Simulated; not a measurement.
**SiAs+ (triplet): inputs that go wrong**

3 inputs are run for SiAs+ (triplet) as typed; the log has to tell whether the result can be used and what must change.

Computed with an electronic-structure code, Gaussian basis. Level: the settings change from run to run.

6 further runs of the same task are left out: 6 set aside as unsound or not needed. Runs told in other sessions of the task aren't counted.

### Step 1. The geometry

The geometry is a PBE0/def2-TZVP stationary point (not a proven minimum) of the parent state, kept for this charge and spin. No spin-orbit coupling is included. The filled d shell of As may be among the frozen orbitals whatever the setting's name suggests.

2 atoms, charge 1, spin multiplicity 3.

Atoms are counted from 1 here; the program's logs count them from 0.

Bond lengths: Si1–As2 2.340 Å.

### Step 2. Try 1

File in.yaml:

```yaml
crystal:
  periodic: [false, false, false]
  atoms:
    - {symbol: Si, position_ang: [0.000000, 0.000000, 0.000000]}
    - {symbol: As, position_ang: [0.000000, 0.000000, 1.238116]}
basis:
  gaussian: {orbitals: def2-mTZVP}
total_charge: 1
magnetization: {spin_polarized: true, initial_magnetization: 2}
hamiltonian: {xc: {name: B3LYP}}
correlation: {method: ccsdt, electrons: outside_noble_gas}
```

Launch:

```sh
dft run in.yaml --threads 1 --pin off --events-out ev --progress --plain --max-ram 2393MiB
```

The program printed, cut to the lines that bear on the results:

```text
Functional definition: B3LYP
  name "B3LYP"
  cite "Stephens, Devlin, Chabalowski & Frisch, J. Phys. Chem. 98, 11623 (1994) doi:10.1021/j100096a001"
  cite "Becke, Phys. Rev. A 38, 3098 (1988) doi:10.1103/PhysRevA.38.3098"
  cite "Lee, Yang & Parr, Phys. Rev. B 37, 785 (1988) doi:10.1103/PhysRevB.37.785"
  cite "Vosko, Wilk & Nusair, Can. J. Phys. 58, 1200 (1980) doi:10.1139/p80-159"
[...]
788 factors; integrals over basis functions are off by at most 1.1e-7 eV
[...]
mean field -68675.01930255 eV, -2523.7604097689 hartree, gradient 4.3e-6 eV, S^2 2.001864; 4 other end points of the search recorded, 0 dependent functions left out
19 core orbitals not correlated: weight in the atoms' cores, before any rotation towards them, 0.998 or more for the frozen orbitals, at most 0.001 for the correlated occupied ones
reference -68613.54905010 eV, -2521.5014196573 hartree; 5, 3 occupied and 34, 36 virtual orbitals, 788 factors
second order -3.32215297 eV of doubles, -0.17638089 eV of singles
cycle   1  -3.82987446 eV  change   -3.3e-1 eV  update   5.4e-2
[...]
cycle  15  -4.15063007 eV  change   -6.1e-7 eV  update   4.1e-7
Total energy: -68617.69968017 eV, -2521.6539524990 hartree
```

Run time: 11 s. Hardware: 1 thread of AMD EPYC 7R43, shared host.

**Diagnosis.** The run converged, which proves nothing about the input. The coordinates are scaled by the bohr-ångström factor. The shortest distance is 1.24 Å, against 2.34 Å in the geometry of step 1. Its energy belongs to another geometry. Cure: restore the coordinates in ångström.

### Step 3. Try 2

File in.yaml:

```yaml
crystal:
  periodic: [false, false, false]
  atoms:
    - {symbol: Si, position_ang: [0.000000, 0.000000, 0.000000]}
    - {symbol: As, position_ang: [0.000000, 0.000000, 2.339600]}
basis:
  gaussian: {orbitals: "6-31G*"}
total_charge: 1
magnetization: {spin_polarized: false, initial_magnetization: 2}
correlation: {method: fic_mrcisd_q, electrons: outside_noble_gas}
```

Launched as before.

The program printed:

```text
Error: this correlation method needs an active space: name one as the reference
```

Wall time 0.06 s (1 thread of AMD EPYC 7R43, shared host).

What is wrong: The run was refused. This method needs an active space and has none. Cure: add an active_space block.

### Step 4. Try 3

File in.yaml:

```yaml
crystal:
  periodic: [false, false, false]
  atoms:
    - {symbol: Si, position_ang: [0.000000, 0.000000, 0.000000]}
    - {symbol: As, position_ang: [0.000000, 0.000000, 2.339600]}
basis:
  gaussian: {orbitals: def2-SVP}
total_charge: 1
magnetization: {spin_polarized: false, initial_magnetization: 2}
correlation: {method: fic_mrcisd_q, electrons: outside_noble_gas, active_space: {window: {electrons: 4, orbitals: 4}, states: [{multiplicity: 3, irrep: T2g, weights: [1]}]}}
```

Launched as before.

The program printed:

```text
Functional definition: HF
  name "HF"
  cite "Fock, Z. Phys. 61, 126 (1930) doi:10.1007/BF01340294"
  parent pbe
  exchange = exact_x
  correlation = 0
731 factors; integrals over basis functions are off by at most 2.1e-7 eV
mean field evaluation 1: about -68636.5118 eV, gradient 1.4e1 eV
mean field evaluation 2: about -68636.5384 eV, gradient 1.4e1 eV
mean field evaluation 4: about -68637.6488 eV, gradient 1.1e0 eV
mean field evaluation 8: about -68637.6912 eV, gradient 4.9e-1 eV
mean field evaluation 16: about -68637.7084 eV, gradient 5.2e-2 eV
mean field evaluation 32: about -68638.8989 eV, gradient 1.1e-2 eV
mean field evaluation 64: about -68632.2136 eV, gradient 2.9e-5 eV
mean field evaluation 96: about -68638.8947 eV, gradient 6.2e-1 eV
mean field evaluation 128: about -68636.0908 eV, gradient 3.0e-1 eV
mean field evaluation 160: about -68637.7085 eV, gradient 5.0e-4 eV
mean field -68638.89892410 eV, -2522.4330103441 hartree, gradient 1.8e-6 eV, S^2 2.000000; 10 other end points of the search recorded, 0 dependent functions left out
reference -68638.89892410 eV, -2522.4330103441 hartree; 24, 22 occupied and 26, 28 virtual orbitals, 731 factors
Error: the irrep T2g is not accepted for these orbitals, which take A1, B1, B2, A2, or 1 to 4
```

Run time: 4.7 s. Hardware: 1 thread of AMD EPYC 7R43, shared host.

**Diagnosis.** The run stopped with an error. The symmetry label isn't among those of the (sub)group in which the program labels its orbitals. Cure: name an irrep that the log lists.

### Step 5. How the runs ended

```tsv
try	level	ended	cause	time
1	CCSDT/def2-mTZVP	converged	the coordinates are scaled by the bohr-ångström factor	11 s
2	'fic_mrcisd_q'/6-31G*	refused	this method needs an active space and has none	0.06 s
3	MRCISD+Q(4,4)/def2-SVP	stopped by an error	the symmetry label isn't among those of the (sub)group in which the program labels its orbitals	4.7 s
```

1 converged, 1 refused, 1 stopped by an error. The input that converges on a wrong geometry or spin is the dangerous one: no error points at it, so geometry and ⟨S²⟩ have to be checked.
